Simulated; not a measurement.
# SiGe− (quartet): correlated methods under varied settings, part 2 of 2

Gaussian basis; the settings change from run to run. The steps go on from the part before.

### Step 5. CCSD(T) on ROHF/6-31G

Contents of in.yaml:

```yaml
crystal:
  periodic: [false, false, false]
  atoms:
    - {symbol: Si, position_ang: [0.000000, 0.000000, 0.000000]}
    - {symbol: Ge, position_ang: [0.000000, 0.000000, 2.463500]}
basis:
  gaussian: {orbitals: 6-31G}
total_charge: -1
magnetization: {spin_polarized: false, initial_magnetization: 3}
correlation: {method: ccsd_t, electrons: outside_noble_gas}
accuracy: high
scf: {omitted_lower_state_checks: [cluster_reference]}
```

Command:

```
dft run in.yaml --threads 1 --pin off --events-out ev --progress --plain --max-ram 2393MiB
```

The log of the run (excerpt; [...] marks lines left out):

```text
Functional definition: HF
  name "HF"
  cite "Fock, Z. Phys. 61, 126 (1930) doi:10.1007/BF01340294"
  parent pbe
[...]
663 factors; integrals over basis functions are off by at most 4.4e-9 eV
[...]
mean field -64323.98757489 eV, -2363.8629430124 hartree, gradient 3.6e-8 eV, S^2 3.750000; 21 other end points of the search recorded, 0 dependent functions left out
19 core orbitals not correlated: weight in the atoms' cores, before any rotation towards them, 0.999 or more for the frozen orbitals, at most 0.000 for the correlated occupied ones
reference -64323.98757489 eV, -2363.8629430124 hartree; 6, 3 occupied and 17, 20 virtual orbitals, 663 factors
second order -1.60255079 eV of doubles, -0.04255965 eV of singles
cycle   1  -1.98415166 eV  change   -3.4e-1 eV  update   6.1e-2
[...]
cycle  25  -2.14088892 eV  change   7.0e-10 eV  update  9.8e-10
perturbative correction -0.05478944 eV, -0.0020134746 hartree
Total energy: -64326.18325324 eV, -2363.9436327036 hartree
Checks for a lower state left out: cluster_reference
```

Run time: 24 s. Hardware: 1 thread of Intel Xeon at 2.50GHz, shared host.

From the report: correlation -2.1957 eV; T1 0.016; largest double amplitude 0.08.

### Step 6. MRCISD+Q(5,8)/cc-pVDZ

Contents of in.yaml:

```yaml
crystal:
  periodic: [false, false, false]
  atoms:
    - {symbol: Si, position_ang: [0.000000, 0.000000, 0.000000]}
    - {symbol: Ge, position_ang: [0.000000, 0.000000, 2.463500]}
basis:
  gaussian: {orbitals: cc-pVDZ}
total_charge: -1
magnetization: {spin_polarized: false, initial_magnetization: 3}
correlation: {method: fic_mrcisd_q, electrons: outside_noble_gas, active_space: {window: {electrons: 5, orbitals: 8}}}
```

Launched as before.

The log of the run (excerpt; [...] marks lines left out):

```text
Functional definition: HF
  name "HF"
  cite "Fock, Z. Phys. 61, 126 (1930) doi:10.1007/BF01340294"
  parent pbe
[...]
514 factors; integrals over basis functions are off by at most 9.7e-4 eV
[...]
mean field -64332.95498729 eV, -2364.1924893400 hartree, gradient 2.8e-6 eV, S^2 3.750000; 13 other end points of the search recorded, 0 dependent functions left out
reference -64332.95498729 eV, -2364.1924893400 hartree; 25, 22 occupied and 20, 23 virtual orbitals, 514 factors
state -64333.79645860 eV, -2364.2234128400 hartree
contracted CI cycle   1: correlation 0.00000000 eV, 0.0000000000 hartree, residual 1.15e1 eV
contracted CI cycle   2: correlation -3.52959140 eV, -0.1297100915 hartree, residual 2.08e0 eV
contracted CI cycle   3: correlation -3.64837216 eV, -0.1340752039 hartree, residual 5.36e-1 eV
[...]
contracted CI cycle   3: correlation -3.39820391 eV, -0.1248816902 hartree, residual 7.10e-1 eV
contracted CI cycle   4: correlation -3.41431800 eV, -0.1254738722 hartree, residual 2.68e-1 eV
contracted CI cycle   5: correlation -3.41643879 eV, -0.1255518099 hartree, residual 9.16e-2 eV
contracted CI cycle   6: correlation -3.41667243 eV, -0.1255603961 hartree, residual 3.05e-2 eV
contracted CI cycle   7: correlation -3.41669896 eV, -0.1255613710 hartree, residual 1.01e-2 eV
contracted CI cycle   8: correlation -3.41670190 eV, -0.1255614789 hartree, residual 3.22e-3 eV
contracted CI cycle   9: correlation -3.41670219 eV, -0.1255614896 hartree, residual 1.04e-3 eV
state -64333.76878635 eV, -2364.2223959039 hartree; corrected -64337.54293575 eV, -2364.3610933361 hartree
state -64333.79645860 eV, -2364.2234128400 hartree; corrected -64337.86963266 eV, -2364.3730992257 hartree
the orbitals are reached from a further start. From the first start the search ends at -64333.76878087 eV, -2364.2223957024 hartree
Total energy: -64337.86963266 eV, -2364.3730992257 hartree
```

Run time: 50 s. Hardware: 1 thread of Intel Xeon at 2.50GHz, shared host; peak memory 0.28 GiB.

From the report: 560 determinants; active occupations 1.41, 1.39, 0.99, 0.61, 0.59, 0.01, 0.00, 0.00.

### Step 7. HF/def2-SVPD

Contents of in.yaml:

```yaml
crystal:
  periodic: [false, false, false]
  atoms:
    - {symbol: Si, position_ang: [0.000000, 0.000000, 0.000000]}
    - {symbol: Ge, position_ang: [0.000000, 0.000000, 2.463500]}
basis:
  gaussian: {orbitals: def2-SVPD, fitting: {mean_field: def2-universal-jkfit}}
total_charge: -1
magnetization: {spin_polarized: true, initial_magnetization: 3}
hamiltonian: {xc: hf}
scf: {lower_state_search: off}
output: {forces: true, orbitals: {seedname: orbitals}}
```

Same command.

The log of the run (excerpt; [...] marks lines left out):

```text
Functional definition: HF
  name "HF"
  cite "Fock, Z. Phys. 61, 126 (1930) doi:10.1007/BF01340294"
  parent pbe
[...]
394 factors; integrals over basis functions are off by at most 1.6e-1 eV
[...]
mean field -64324.39680174 eV, -2363.8779818216 hartree, gradient 3.2e-6 eV, S^2 3.789741; 0 other end points of the search recorded, 0 dependent functions left out
[...]
reference -64324.39680174 eV, -2363.8779818216 hartree; 25, 22 occupied and 37, 40 virtual orbitals, 394 factors
Total energy: -64324.39680174 eV, -2363.8779818216 hartree
Atom 0 at     0.000000     0.000000     0.000000 Å, force     0.000000    -0.000000     0.247943 eV/Å
Atom 1 at     0.000000     0.000000     2.463500 Å, force    -0.000000     0.000000    -0.247943 eV/Å
Dipole moment:     0.000000     0.000000     0.461255 e Å
Checks for a lower state left out: stability, starts, cluster_reference, orbital_swaps, neighbouring_geometries, increment
```

It took 2.9 s on 1 thread of Intel Xeon at 2.50GHz, shared host.

From the report: ⟨S²⟩ of the determinant 3.790 (pure quartet: 3.75).

### Step 8. CASSCF(3,4)/def2-SVP

Contents of in.yaml:

```yaml
crystal:
  periodic: [false, false, false]
  atoms:
    - {symbol: Si, position_ang: [0.000000, 0.000000, 0.000000]}
    - {symbol: Ge, position_ang: [0.000000, 0.000000, 2.463500]}
basis:
  gaussian: {orbitals: def2-SVP}
total_charge: -1
magnetization: {spin_polarized: false, initial_magnetization: 3}
hamiltonian: {pseudopotentials: {relativity: none}}
correlation: {active_space: {window: {electrons: 3, orbitals: 4}, states: [{multiplicity: 4, weights: [0.5, 1, 1, 1]}]}}
scf: {lower_state_search: off}
```

Launched as before.

The log of the run (excerpt; [...] marks lines left out):

```text
Functional definition: HF
  name "HF"
  cite "Fock, Z. Phys. 61, 126 (1930) doi:10.1007/BF01340294"
  parent pbe
[...]
734 factors; integrals over basis functions are off by at most 2.0e-7 eV
[...]
mean field -64324.00418276 eV, -2363.8635533406 hartree, gradient 2.0e-6 eV, S^2 3.750000; 0 other end points of the search recorded, 0 dependent functions left out
reference -64324.00418276 eV, -2363.8635533406 hartree; 25, 22 occupied and 25, 28 virtual orbitals, 734 factors
state -64323.94575899 eV, -2363.8614063066 hartree
state -64323.94575899 eV, -2363.8614063065 hartree
state -64321.24937058 eV, -2363.7623158602 hartree
state -64321.24937058 eV, -2363.7623158602 hartree
an earlier search ended where averaged states of different weights were degenerate, so these states were given the mean of their weights and the orbitals were optimised with it
Total energy: -64322.40496562 eV, -2363.8047831944 hartree
Checks for a lower state left out: stability, starts, cluster_reference, orbital_swaps, neighbouring_geometries, increment
```

It took 8.1 s on 1 thread of Intel Xeon at 2.50GHz, shared host.

From the report: 4 determinants; active occupations (of the averaged states) 0.79, 0.79, 0.71, 0.71.

### Step 9. MP2 on ROHF/aug-cc-pVDZ

Contents of in.yaml:

```yaml
crystal:
  periodic: [false, false, false]
  atoms:
    - {symbol: Si, position_ang: [0.000000, 0.000000, 0.000000]}
    - {symbol: Ge, position_ang: [0.000000, 0.000000, 2.463500]}
basis:
  gaussian: {orbitals: aug-cc-pVDZ}
total_charge: -1
magnetization: {spin_polarized: false, initial_magnetization: 3}
correlation: {method: mp2, electrons: outside_noble_gas}
accuracy: high
```

The command is unchanged.

The log of the run (excerpt; [...] marks lines left out):

```text
Functional definition: HF
  name "HF"
  cite "Fock, Z. Phys. 61, 126 (1930) doi:10.1007/BF01340294"
  parent pbe
[...]
1106 factors; integrals over basis functions are off by at most 4.4e-9 eV
[...]
mean field -64333.34481793 eV, -2364.2068153516 hartree, gradient 1.3e-8 eV, S^2 3.750000; 14 other end points of the search recorded, 0 dependent functions left out
[...]
unrestricted determinant -64333.34625631 eV, -2364.2068682110 hartree, S^2 4.4391
19 core orbitals not correlated: weight in the atoms' cores, before any rotation towards them, 1.000 or more for the frozen orbitals, at most 0.000 for the correlated occupied ones
reference -64333.34481793 eV, -2364.2068153516 hartree; 6, 3 occupied and 38, 41 virtual orbitals, 1106 factors
second order -3.71806253 eV of doubles, -0.10215876 eV of singles
Total energy: -64337.16503922 eV, -2364.3472058947 hartree
```

It took 58 s on 1 thread of Intel Xeon at 2.50GHz, shared host.

### Step 10. CCSD(T)/aug-cc-pVDZ

Contents of in.yaml:

```yaml
crystal:
  periodic: [false, false, false]
  atoms:
    - {symbol: Si, position_ang: [0.000000, 0.000000, 0.000000]}
    - {symbol: Ge, position_ang: [0.000000, 0.000000, 2.463500]}
basis:
  gaussian: {orbitals: aug-cc-pVDZ}
total_charge: -1
magnetization: {spin_polarized: true, initial_magnetization: 3}
hamiltonian: {xc: {name: B3LYP}, pseudopotentials: {relativity: scalar}}
correlation: {method: ccsd_t, electrons: valence}
scf: {lower_state_search: light}
```

Launched as before.

The log of the run (excerpt; [...] marks lines left out):

```text
Functional definition: B3LYP
  name "B3LYP"
  cite "Stephens, Devlin, Chabalowski & Frisch, J. Phys. Chem. 98, 11623 (1994) doi:10.1021/j100096a001"
  cite "Becke, Phys. Rev. A 38, 3098 (1988) doi:10.1103/PhysRevA.38.3098"
  cite "Lee, Yang & Parr, Phys. Rev. B 37, 785 (1988) doi:10.1103/PhysRevB.37.785"
  cite "Vosko, Wilk & Nusair, Can. J. Phys. 58, 1200 (1980) doi:10.1139/p80-159"
[...]
691 factors; integrals over basis functions are off by at most 6.5e-4 eV
[...]
mean field -64875.20342702 eV, -2384.1197519508 hartree, gradient 8.6e-6 eV, S^2 3.757065; 17 other end points of the search recorded, 0 dependent functions left out
14 core orbitals not correlated: weight in the atoms' cores, before any rotation towards them, 1.000 or more for the frozen orbitals, at most 0.000 for the correlated occupied ones
reference -64813.56930977 eV, -2381.8547399187 hartree; 11, 8 occupied and 38, 41 virtual orbitals, 691 factors
second order -4.48820108 eV of doubles, -0.33451438 eV of singles
cycle   1  -5.13184325 eV  change   -3.2e-1 eV  update   7.3e-2
[...]
cycle  11  -5.36795115 eV  change   -5.7e-6 eV  update   1.1e-5
perturbative correction -0.26442519 eV, -0.0097174463 hartree
Total energy: -64819.20168610 eV, -2382.0617259314 hartree
Relativity: scalar
```

Wall time 92 s (1 thread of Intel Xeon at 2.50GHz, shared host).

From the report: ⟨S²⟩ of the determinant 3.757 (pure quartet: 3.75); correlation -5.6324 eV; T1 0.016; largest double amplitude 0.05. The orbitals are Kohn-Sham ones, so correlation energy and T1 don't compare with those on Hartree-Fock orbitals.

### Step 11. The runs in one table

 † marks a result that the program doubts.

```
                                                  level         correlated  functions  energy (eV)   time
                                             HF/cc-pVDZ                            45  -64332.9550  8.5 s
                                      MP2 on ROHF/6-31G  outside noble gas         42  -64325.6324   33 s
                             CCSDT(Q)/B on UHF/STO-3G †            valence         27  -63593.7442   41 s
                                  CCSD(T) on ROHF/6-31G  outside noble gas         42  -64326.1833   24 s
                                  MRCISD+Q(5,8)/cc-pVDZ  outside noble gas         45  -64337.8696   50 s
                                           HF/def2-SVPD                            62  -64324.3968  2.9 s
          CASSCF(3,4)/def2-SVP (mean of several states)                            50  -64322.4050  8.1 s
                                MP2 on ROHF/aug-cc-pVDZ  outside noble gas         63  -64337.1650   58 s
CCSD(T)/aug-cc-pVDZ (on B3LYP orbitals, relativity set)            valence         63  -64819.2017   92 s
```

### Step 12. Results

The summary covers parts 1 to 2.

| quantity | value |
| --- | --- |
| runs | 9 |
| quickest | HF/def2-SVPD, 2.9 s |
| slowest | CCSD(T)/aug-cc-pVDZ (on B3LYP orbitals, relativity set), 92 s |

Total energies in different bases, with other cores or another treatment of relativity can't be set against each other. CCSD(T)/aug-cc-pVDZ (on B3LYP orbitals, relativity set) took 32 times as long as HF/def2-SVPD; the jobs differ in more than the method.
